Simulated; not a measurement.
# InAs: Ta on a In site, part 4 of 4

What does Ta on a In site do to the electrons of InAs? The defect is relaxed in a supercell and its densities are compared with the perfect crystal's.

DFT PBE, scalar-relativistic, plane waves, PAW.

## Step 5: Energy-resolved densities of the defect cell

The COD entry's cell or inner coordinates are ideal or old and differ from later refinements, so a difference from it is no clean test against experiment.

Input file input.yaml:

```yaml
crystal:
  lattice:
    - [0.0, 9.054, 9.054]
    - [9.054, 0.0, 9.054]
    - [9.054, 9.054, 0.0]
  atoms:
    - { symbol: Ta, position: [-0.0003123064, -8.7682e-06, 3.66625e-05] }
    - { symbol: In, position: [-0.0020619416, -0.0021364528, 0.3364887709] }
    - { symbol: In, position: [-0.0020396265, -0.0021325596, 0.6679930058] }
    - { symbol: In, position: [-0.0020678807, 0.336080547, -0.0020884761] }
    - { symbol: In, position: [-7.495e-07, 0.3333361845, 0.3333062873] }
    - { symbol: In, position: [-0.0020044895, 0.3363156733, 0.6677484252] }
    - { symbol: In, position: [-0.0020669137, 0.6677085173, -0.002102082] }
    - { symbol: In, position: [-0.0019396189, 0.6679180823, 0.3361021598] }
    - { symbol: In, position: [-0.0009270561, 0.6669103257, 0.6670069942] }
    - { symbol: In, position: [0.3364113995, -0.0022603647, -0.0021498956] }
    - { symbol: In, position: [0.3332882319, -3.32015e-05, 0.3333498783] }
    - { symbol: In, position: [0.3365959703, -0.0021839599, 0.6677284164] }
    - { symbol: In, position: [0.3332314611, 0.3332947056, -5.09159e-05] }
    - { symbol: In, position: [0.3332820518, 0.333363312, 0.3333162753] }
    - { symbol: In, position: [0.3351608699, 0.3349366549, 0.6649184065] }
    - { symbol: In, position: [0.3365807993, 0.6677298493, -0.0022664353] }
    - { symbol: In, position: [0.3351368853, 0.6649502578, 0.3349311853] }
    - { symbol: In, position: [0.335135999, 0.6649665156, 0.6649536413] }
    - { symbol: In, position: [0.6676209321, -0.0021281698, -0.0020305339] }
    - { symbol: In, position: [0.6677620797, -0.001993208, 0.3362672337] }
    - { symbol: In, position: [0.667265633, -0.0011406279, 0.6669673561] }
    - { symbol: In, position: [0.6676887537, 0.3363779556, -0.0021501776] }
    - { symbol: In, position: [0.6650411542, 0.334968484, 0.3349930031] }
    - { symbol: In, position: [0.6650557264, 0.3349740667, 0.6649562597] }
    - { symbol: In, position: [0.6672920234, 0.6668309746, -0.0011202824] }
    - { symbol: In, position: [0.6650245533, 0.6649332384, 0.3350069001] }
    - { symbol: In, position: [0.6674091449, 0.6669590946, 0.6666941491] }
    - { symbol: As, position: [0.0782271628, 0.0778255161, 0.0782429712] }
    - { symbol: As, position: [0.0826686298, 0.0827283422, 0.4174231198] }
    - { symbol: As, position: [0.0785045097, 0.0781584611, 0.7653739141] }
    - { symbol: As, position: [0.0826157101, 0.4171407821, 0.0827161791] }
    - { symbol: As, position: [0.0826778231, 0.4173679317, 0.4171871256] }
    - { symbol: As, position: [0.0854162035, 0.4163382762, 0.7491087195] }
    - { symbol: As, position: [0.0784838937, 0.7653113629, 0.0779084157] }
    - { symbol: As, position: [0.0853933062, 0.7490548134, 0.4164524959] }
    - { symbol: As, position: [0.0853882385, 0.7490446647, 0.7490893776] }
    - { symbol: As, position: [0.4170568429, 0.0826783417, 0.082749112] }
    - { symbol: As, position: [0.4172212183, 0.0827571006, 0.4172327607] }
    - { symbol: As, position: [0.4166836877, 0.0851850497, 0.7490647629] }
    - { symbol: As, position: [0.4171452563, 0.4172413943, 0.0827017093] }
    - { symbol: As, position: [0.4164420373, 0.4163481781, 0.4163287833] }
    - { symbol: As, position: [0.4164536615, 0.4163609286, 0.7507988913] }
    - { symbol: As, position: [0.4167218473, 0.7489495966, 0.0851779575] }
    - { symbol: As, position: [0.4164354623, 0.7508270117, 0.4163555586] }
    - { symbol: As, position: [0.4168477429, 0.7490331671, 0.7489233674] }
    - { symbol: As, position: [0.7647558889, 0.0783894723, 0.0782771304] }
    - { symbol: As, position: [0.7491782009, 0.0852124763, 0.4164759947] }
    - { symbol: As, position: [0.7491884198, 0.0852154901, 0.7491575418] }
    - { symbol: As, position: [0.7491748792, 0.4163348169, 0.0852321095] }
    - { symbol: As, position: [0.7508733443, 0.4163516319, 0.4163683241] }
    - { symbol: As, position: [0.7492483011, 0.4164688271, 0.7490229873] }
    - { symbol: As, position: [0.7491691352, 0.7490517838, 0.0852452738] }
    - { symbol: As, position: [0.7493036157, 0.7491972044, 0.4162287022] }
    - { symbol: As, position: [0.7501730195, 0.7499116563, 0.7499277371] }
magnetization:
  spin_polarized: true
basis:
  ecutwfc: 420
  fft_grid_basis: typed
kpoints:
  mp_grid: { grid: [1, 1, 1] }
hamiltonian:
  xc: pbe
  pseudopotentials: { kind: paw }
scf:
  occupations: { method: gaussian, width: 0.05 }
  n_extra_bands: 20
output:
  forces: true
  stress: false
  eigenvalues: true
  bader: false
  write_density: false
  volumetric_format: npy
  populations: true
  band_densities:
    - { e_range: [-0.89, -0.28] }
    - { e_range: [0.28, 0.89] }
    - { e_range: [0.26, 0.32] }
    - { e_range: [-0.33, -0.26] }
    - { e_range: [0.86, 0.98] }
    - { e_range: [-1.03, -0.9] }
  dos:
    e_range: [-30, 8]
    de: 0.02
    method: { smearing: { sigma: 0.03, scheme: gaussian } }
    projected: { site_lists: { As: [As], In: [In], Ta: [Ta] } }
checkpoint:
  read: start.run
  write: ck
  compress: false
  write_wavefunctions: false
  write_every: 100000
```

On the command line:

```sh
$ dft run input.yaml --threads 8 --pin off --max-ram 16384MiB --backend cpu --events-out ev --progress --plain --runs-dir out
```

The log of the run, shortened:

```text
Warning: checkpoint.read: spin seed differs: saved a98b24f8ca70…, current fabeab18c3a5…; the loaded state replaces the seed-built initial guess (but the starting_ns of a DFT+U solve that opens without the state's occupation matrices), so the run may converge into the producing seed's [...]
Warning: RAYON_NUM_THREADS=8 ignored (pool sized by the plan → 8); use --threads N
scf.n_extra_bands = 20 over 378 filled bands (N_el = 756.0): the run solves 398 bands
[...]
Pseudopotentials: kind: paw
Pseudopotential: Ta, paw, valence charge 13, recommended cutoff 420 eV (normal), Ta.paw
[...]
  spilling = 0.001352 (of n_electrons = 756.000000)
--- Band densities, each state counted as filled ---
  window                                       electrons  max residual (eV)  cut levels
  e_range: [-0.89, -0.28]            4.000000 + 4.000000             3.8e-6           0
  e_range: [0.28, 0.89]              5.000000 + 5.000000             1.8e-6           0
  e_range: [0.26, 0.32]              2.000000 + 2.000000             1.2e-6           0
  e_range: [-0.33, -0.26]            4.000000 + 4.000000             3.8e-6           0
  e_range: [0.86, 0.98]              7.000000 + 7.000000             2.5e-6           0
  e_range: [-1.03, -0.9]           11.000000 + 11.000000             1.9e-6           0
```

It took 4.2 min on 8 threads of Arm Neoverse N1, shared host; peak memory 5.4 GiB.

A state near the Fermi level.

- The state is partly localised: about 55 % lies on the atoms within 3.2 Å of the site, which are 10 % of all atoms; the largest shares are on the Ta atom at the site (30 %) and four As atoms 2.5 Å from the site (25 % together).
- Its character is Ta 5d (45 %), In 5p (20 %) and As 4p (20 %).
- The window holds 4 spin-orbitals, empty.
- The perfect supercell's gap is 0.0 eV at this level.

## Step 6: Charge state +1 at the neutral geometry

A uniform background compensates the charge; no finite-size correction is applied.

Edit input.yaml of step 5 so:

```diff
@@ -6,3 +6,3 @@
   atoms:
-    - { symbol: Ta, position: [-0.0003123064, -8.7682e-06, 3.66625e-05] }
+    - { symbol: Ta, position: [-0.0003123064, -8.7682e-06, 3.66625e-05], spin: 0.2 }
     - { symbol: In, position: [-0.0020619416, -0.0021364528, 0.3364887709] }
@@ -33,5 +33,5 @@
     - { symbol: In, position: [0.6674091449, 0.6669590946, 0.6666941491] }
-    - { symbol: As, position: [0.0782271628, 0.0778255161, 0.0782429712] }
+    - { symbol: As, position: [0.0782271628, 0.0778255161, 0.0782429712], spin: 0.2 }
     - { symbol: As, position: [0.0826686298, 0.0827283422, 0.4174231198] }
-    - { symbol: As, position: [0.0785045097, 0.0781584611, 0.7653739141] }
+    - { symbol: As, position: [0.0785045097, 0.0781584611, 0.7653739141], spin: 0.2 }
     - { symbol: As, position: [0.0826157101, 0.4171407821, 0.0827161791] }
@@ -39,3 +39,3 @@
     - { symbol: As, position: [0.0854162035, 0.4163382762, 0.7491087195] }
-    - { symbol: As, position: [0.0784838937, 0.7653113629, 0.0779084157] }
+    - { symbol: As, position: [0.0784838937, 0.7653113629, 0.0779084157], spin: 0.2 }
     - { symbol: As, position: [0.0853933062, 0.7490548134, 0.4164524959] }
@@ -51,3 +51,3 @@
     - { symbol: As, position: [0.4168477429, 0.7490331671, 0.7489233674] }
-    - { symbol: As, position: [0.7647558889, 0.0783894723, 0.0782771304] }
+    - { symbol: As, position: [0.7647558889, 0.0783894723, 0.0782771304], spin: 0.2 }
     - { symbol: As, position: [0.7491782009, 0.0852124763, 0.4164759947] }
@@ -62,2 +62,3 @@
   spin_polarized: true
+total_charge: 1
 basis:
@@ -72,3 +73,2 @@
   occupations: { method: gaussian, width: 0.05 }
-  n_extra_bands: 20
 output:
@@ -77,23 +77,5 @@
   eigenvalues: true
-  bader: false
-  write_density: false
+  bader: true
+  write_density: true
   volumetric_format: npy
   populations: true
-  band_densities:
-    - { e_range: [-0.89, -0.28] }
-    - { e_range: [0.28, 0.89] }
-    - { e_range: [0.26, 0.32] }
-    - { e_range: [-0.33, -0.26] }
-    - { e_range: [0.86, 0.98] }
-    - { e_range: [-1.03, -0.9] }
-  dos:
-    e_range: [-30, 8]
-    de: 0.02
-    method: { smearing: { sigma: 0.03, scheme: gaussian } }
-    projected: { site_lists: { As: [As], In: [In], Ta: [Ta] } }
-checkpoint:
-  read: start.run
-  write: ck
-  compress: false
-  write_wavefunctions: false
-  write_every: 100000
```

On the command line:

```sh
$ dft run input.yaml --threads 8 --pin off --max-ram 16384MiB --backend cpu --events-out ev --progress --plain --runs-dir out
```

The log of the run:

```text
Warning: RAYON_NUM_THREADS=8 ignored (pool sized by the plan → 8); use --threads N
Engine: dft, aarch64-unknown-linux-gnu
Pseudopotentials: kind: paw
Pseudopotential: Ta, paw, valence charge 13, recommended cutoff 420 eV (normal), Ta.paw
Pseudopotential: In, paw, valence charge 13, recommended cutoff 420 eV (normal), In.paw
Pseudopotential: As, paw, valence charge 15, recommended cutoff 420 eV (normal), As.paw
Functional definition: PBE
  parameter kappa = 0.804
  parameter beta = 0.06672455060314922
  exchange = pbe_x(kappa = kappa, mu = beta*pi^2/3)
  correlation = pbe_c(beta = beta)
Crystal: 54 atoms, lattice volume = 1484.402 Å³
Basis set: ecut = 420 eV, 29003 PW (Γ), exchange–correlation on 180×180×180 points (8 copies of the dense FFT grid, shifted against one another)
Bands: 454, of which v1, the nominal top of the filled ones, is band 378 counted from 1 (377 counted from 0)
Symmetry: 1 space group operations
Space group: P1 (ITA 1), of the structure as read, at distance tolerance 1.1e-4 Å
Magnetic group: BNS 1.1 (UNI 1), of the structure as read, at distance tolerance 1.1e-4 Å
k-points: 1
Non-local potential: Ta, projectors of the file, l = 0: 3, l = 1: 2, l = 2: 2, l = 3: 1
Non-local potential: In, projectors of the file, l = 0: 2, l = 1: 2, l = 2: 2, l = 3: 2
Non-local potential: As, projectors of the file, l = 0: 2, l = 1: 2, l = 2: 3, l = 3: 1
PAW form: soft (Blöchl's): semilocal exchange-correlation on the pseudo side does not see the compensation charge
PAW one-centre angular grid: Ta, 590 points (default); XC on 64 Gauss nodes
PAW one-centre angular grid: In, 590 points (default); XC on 64 Gauss nodes
PAW one-centre angular grid: As, 590 points (default); XC on 64 Gauss nodes
Initial density: superposition of atomic densities (chi_scale 0.1, normalization cell, long waves kept (reshape's long-wave potential 0.15 eV rms))
Starting moments: Σ|m| = 1 μB on 5 of 54 sites
Initial wavefunctions: pseudopotential atomic-orbital guess
Functional: x = pbe(κ = 0.804, μ = 0.2195149727645171), c = pbe(β = 0.06672455060314922)
SCF iter   1: F=—  HF=-286603.314431 eV  |F-HF|=—  |Δ(HF+E_count)|=         —  Δρ=1.87e-2 (↑1.81e-2 ↓1.87e-2)  dr2=4.29e1  dr2_m=2.01e-2  M=0.122 μB ∫|m|=0.184 μB  β_m=0.30  ethr=3.10e-3  ⟨swp⟩=6.0  Hψ=3152  notcnv=0  defer=36
Mixer restart at iter 1: flushing history
preconditioner: auto → Kerker (q_TF=auto, 2.438 Å⁻¹)  [metal: Δε(μ)=0.011 eV  Ē_g=13.241 eV  σ=0.050 eV  W_gap=0.12  n_scr=338 (ndim 8)  ℏωp=21.0 eV  f_vac=0.007  D(μ)=22.30/eV (n_scr^D=112)]
spin=Collinear: Kerker preconditioning applied to the charge; magnetization (m = ρ↑ − ρ↓) channel mixes plain (no charge-response kernel on spin).
SCF iter   2: F=—  HF=-286601.930500 eV  |F-HF|=—  |Δ(HF+E_count)|=    1.38e0  Δρ=1.47e-2 (↑1.42e-2 ↓1.47e-2)  dr2=2.70e1  dr2_m=1.03e-2  M=0.098 μB ∫|m|=0.153 μB  β_m=0.65  ethr=3.10e-3  ⟨swp⟩=2.0  Hψ=1056  notcnv=0  defer=136
[... 4 lines left out ...]
spin=Collinear: Resta preconditioning applied to the charge; magnetization (m = ρ↑ − ρ↓) channel mixes plain (no charge-response kernel on spin).
[... 6 lines left out ...]
SCF iter  12: F=—  HF=-286599.701785 eV  |F-HF|=—  |Δ(HF+E_count)|=   3.67e-6  Δρ=2.29e-6 (↑2.24e-6 ↓2.29e-6)  dr2=1.24e-6  dr2_m=9.08e-11  M=-0.000 μB ∫|m|=0.000 μB  β_m=0.83  ethr=1.43e-9  ⟨swp⟩=2.0  Hψ=1622  notcnv=0  defer=134
SCF iter  13: F=—  HF=-286599.701785 eV  |F-HF|=—  |Δ(HF+E_count)|=   2.50e-7  Δρ=8.91e-7 (↑8.86e-7 ↓8.91e-7)  dr2=9.56e-8  dr2_m=2.40e-11  M=-0.000 μB ∫|m|=0.000 μB  β_m=0.89  ethr=1.65e-10  ⟨swp⟩=2.0  Hψ=1662  notcnv=0  defer=134
SCF iter  14: F=-286599.701785 eV  HF=-286599.701785 eV  |F-HF|=8.27e-9  |Δ(HF+E_count)|=   1.34e-7  Δρ=4.52e-7 (↑4.52e-7 ↓4.44e-7)  dr2=2.73e-8  dr2_m=4.17e-12  M=-0.000 μB ∫|m|=0.000 μB  ethr=1.27e-11  ⟨swp⟩=10.0  Hψ=5043  notcnv=0
SCF 1 converged in 14 iterations: F = -286599.701785 eV  dr2 = 2.73e-8
iteration 14: the least curvature of the free energy that was read at this close is 0.412 (0.486 in the run's own bands): not negative
[... 83 lines left out ...]
  max |Σ_I F_I| component: 3.02e-7 eV/Å
--- Band table (eV) ---
[... 2 lines left out ...]
--- Löwdin populations: 54 sites ---
  site symbol       q [e]    m [muB]
     0     Ta     12.3022    -0.0000
     1     In     12.6500    -0.0000
     2     In     12.6502    -0.0000
     3     In     12.6501    -0.0000
     4     In     12.6510    -0.0000
     5     In     12.6501    -0.0000
     6     In     12.6502    -0.0000
     7     In     12.6502    -0.0000
     8     In     12.6487    -0.0000
     9     In     12.6500    -0.0000
    10     In     12.6509    -0.0000
    11     In     12.6500    -0.0000
    12     In     12.6509    -0.0000
    13     In     12.6509    -0.0000
    14     In     12.6423    -0.0000
    15     In     12.6500    -0.0000
    16     In     12.6423    -0.0000
    17     In     12.6423    -0.0000
    18     In     12.6503    -0.0000
    19     In     12.6502    -0.0000
    20     In     12.6485    -0.0000
    21     In     12.6502    -0.0000
    22     In     12.6422    -0.0000
    23     In     12.6422    -0.0000
    24     In     12.6485    -0.0000
    25     In     12.6422    -0.0000
    26     In     12.6485    -0.0000
    27     As     15.2962     0.0000
    28     As     15.2865    -0.0000
    29     As     15.2965     0.0000
    30     As     15.2865    -0.0000
    31     As     15.2865    -0.0000
    32     As     15.2855    -0.0000
    33     As     15.2966     0.0000
    34     As     15.2855    -0.0000
    35     As     15.2856    -0.0000
    36     As     15.2863    -0.0000
    37     As     15.2863    -0.0000
    38     As     15.2856    -0.0000
    39     As     15.2862    -0.0000
    40     As     15.2978    -0.0000
    41     As     15.2978    -0.0000
    42     As     15.2856    -0.0000
    43     As     15.2978    -0.0000
    44     As     15.2857    -0.0000
    45     As     15.2979     0.0000
    46     As     15.2857    -0.0000
    47     As     15.2858    -0.0000
    48     As     15.2857    -0.0000
    49     As     15.2978    -0.0000
    50     As     15.2858    -0.0000
    51     As     15.2858    -0.0000
    52     As     15.2858    -0.0000
    53     As     15.3010    -0.0000
  spilling = 0.001350 (of n_electrons = 755.000000)
--- Bader charges: 54 sites ---
  site symbol  charge [e]  shift [e]    m [muB]
     0     Ta      1.3717     0.0024     0.0000
     1     In      0.8000     0.0022     0.0000
     2     In      0.8000     0.0022     0.0000
     3     In      0.8000     0.0022     0.0000
     4     In      0.8100     0.0025     0.0000
     5     In      0.8000     0.0022     0.0000
     6     In      0.8000     0.0022     0.0000
     7     In      0.8000     0.0022     0.0000
     8     In      0.7970     0.0025     0.0000
     9     In      0.8000     0.0022     0.0000
    10     In      0.8101     0.0025     0.0000
    11     In      0.8000     0.0022     0.0000
    12     In      0.8101     0.0025     0.0000
    13     In      0.8101     0.0025     0.0000
    14     In      0.8129     0.0026     0.0000
    15     In      0.8001     0.0022     0.0000
    16     In      0.8129     0.0026     0.0000
    17     In      0.8128     0.0026     0.0000
    18     In      0.8001     0.0022     0.0000
    19     In      0.8002     0.0022     0.0000
    20     In      0.7972     0.0025     0.0000
    21     In      0.8002     0.0022     0.0000
    22     In      0.8129     0.0026     0.0000
    23     In      0.8129     0.0026     0.0000
    24     In      0.7972     0.0025     0.0000
    25     In      0.8129     0.0026     0.0000
    26     In      0.7972     0.0025     0.0000
    27     As     -0.8731     0.0015     0.0000
    28     As     -0.7756     0.0024     0.0000
    29     As     -0.8732     0.0015     0.0000
    30     As     -0.7756     0.0024     0.0000
    31     As     -0.7755     0.0024     0.0000
    32     As     -0.7679     0.0025     0.0000
    33     As     -0.8733     0.0015     0.0000
    34     As     -0.7679     0.0025     0.0000
    35     As     -0.7680     0.0025     0.0000
    36     As     -0.7754     0.0024     0.0000
    37     As     -0.7753     0.0024     0.0000
    38     As     -0.7680     0.0025     0.0000
    39     As     -0.7753     0.0024     0.0000
    40     As     -0.7824     0.0026     0.0000
    41     As     -0.7825     0.0026     0.0000
    42     As     -0.7680     0.0025     0.0000
    43     As     -0.7824     0.0026     0.0000
    44     As     -0.7680     0.0025     0.0000
    45     As     -0.8741     0.0016     0.0000
    46     As     -0.7681     0.0025     0.0000
    47     As     -0.7682     0.0025     0.0000
    48     As     -0.7681     0.0025     0.0000
    49     As     -0.7824     0.0026     0.0000
    50     As     -0.7682     0.0025     0.0000
    51     As     -0.7681     0.0025     0.0000
    52     As     -0.7682     0.0025     0.0000
    53     As     -0.7859     0.0026     0.0000
  estimated error of the sums over rays = 4.7e-4 e
```

It took 5.4 min on 8 threads of Arm Neoverse N1, shared host; peak memory 3.9 GiB.

Change of density from the neutral defect, for each electron.

Change of density from the neutral defect, for each electron in a lattice plane of the grid's cell (edges 12.80 and 12.80 Å, at 0.998 of the third edge), which holds Ta and In.

Values in 10⁻³ e/Å³, 12 rows by 12 columns:
```
-0.96 -0.91 -0.96 -0.55 -1.09 -0.96 -0.49 -0.48 -0.96 -1.09 -0.55 -0.94
-0.69 -0.76 -0.70 -0.55 -0.61 -1.58 -0.67 -0.50 -0.65 -1.59 -0.63 -0.55
-0.80 -0.61 -0.62 -0.77 -1.09 -1.56 -1.44 -0.88 -0.91 -1.44 -1.55 -1.09
 1.41 -0.89 -0.29 -0.85  1.30 -0.96 -0.66 -0.89  1.35 -0.90 -0.65 -0.97
-0.77 -0.89 -0.41 -0.40 -0.90 -0.77 -0.49 -0.49 -0.88 -0.87 -0.50 -0.48
-0.71 -1.12 -0.52 -0.44 -0.51 -1.10 -0.72 -0.49 -0.65 -1.47 -0.67 -0.49
-0.78 -1.09 -1.74 -0.97 -0.99 -1.76 -1.08 -0.77 -0.96 -1.57 -1.55 -0.96
 1.39 -0.93 -0.50 -0.97  0.80 -0.98 -0.51 -0.90  1.32 -1.09 -0.61 -1.10
-0.77 -0.84 -0.41 -0.43 -0.97 -0.96 -0.44 -0.40 -0.85 -0.76 -0.55 -0.55
-0.71 -0.63 -0.29 -0.41 -0.51 -1.78 -0.52 -0.41 -0.29 -0.63 -0.70 -0.96
-0.95 -0.73 -0.62 -0.85 -0.93 -1.08 -1.09 -0.90 -0.89 -0.61 -0.75 -0.92
-0.98 -0.94 -0.70 -0.77  1.37 -0.78 -0.71 -0.78  1.40 -0.80 -0.70 -0.96
```
Columns run along the first of these edges and rows up along the second, over one cell in 12 and 12 even steps from the bottom left corner. Atoms in the plane (fractional): Ta at (1.00, 0.00), In at (1.00, 0.34), In at (1.00, 0.67), In at (0.34, 1.00), In at (0.33, 0.33), In at (0.34, 0.67), In at (0.67, 1.00), In at (0.67, 0.34), In at (0.67, 0.67).

Does the defect hold the charge?

- The hole is spread through the supercell, as for a shallow or band-like state: about 10 % lies on the atoms within 3.2 Å of the site, which are 10 % of all atoms.
- Neither charge state has a moment in this calculation.

## Step 7: What came out

What follows sums up all 4 parts.

| quantity | value |
| --- | --- |
| gap of the perfect supercell on its mesh | none (metal) |
| neutral defect | moment 0.00 μB, largest force 0.02 eV/Å |
| charge +1 | moment 0.00 μB, largest force 0.06 eV/Å |

What this shows: The state is partly localised: about 55 % lies on the atoms within 3.2 Å of the site, which are 10 % of all atoms; the largest shares are on the Ta atom at the site (30 %) and four As atoms 2.5 Å from the site (25 % together). Its character is Ta 5d (45 %), In 5p (20 %) and As 4p (20 %). The hole is spread through the supercell, as for a shallow or band-like state: about 10 % lies on the atoms within 3.2 Å of the site, which are 10 % of all atoms. Neither charge state has a moment in this calculation. In a cell this small the defect feels its images, so levels broaden into bands. Spin-orbit coupling is left out, which matters for the bands of Ta. InAs is measured to have a gap, so the metal found with PBE is a failure of that level.

The gaps are Kohn-Sham values of a semilocal functional, not quasiparticle or optical gaps. Such gaps usually fall short of the measured ones.
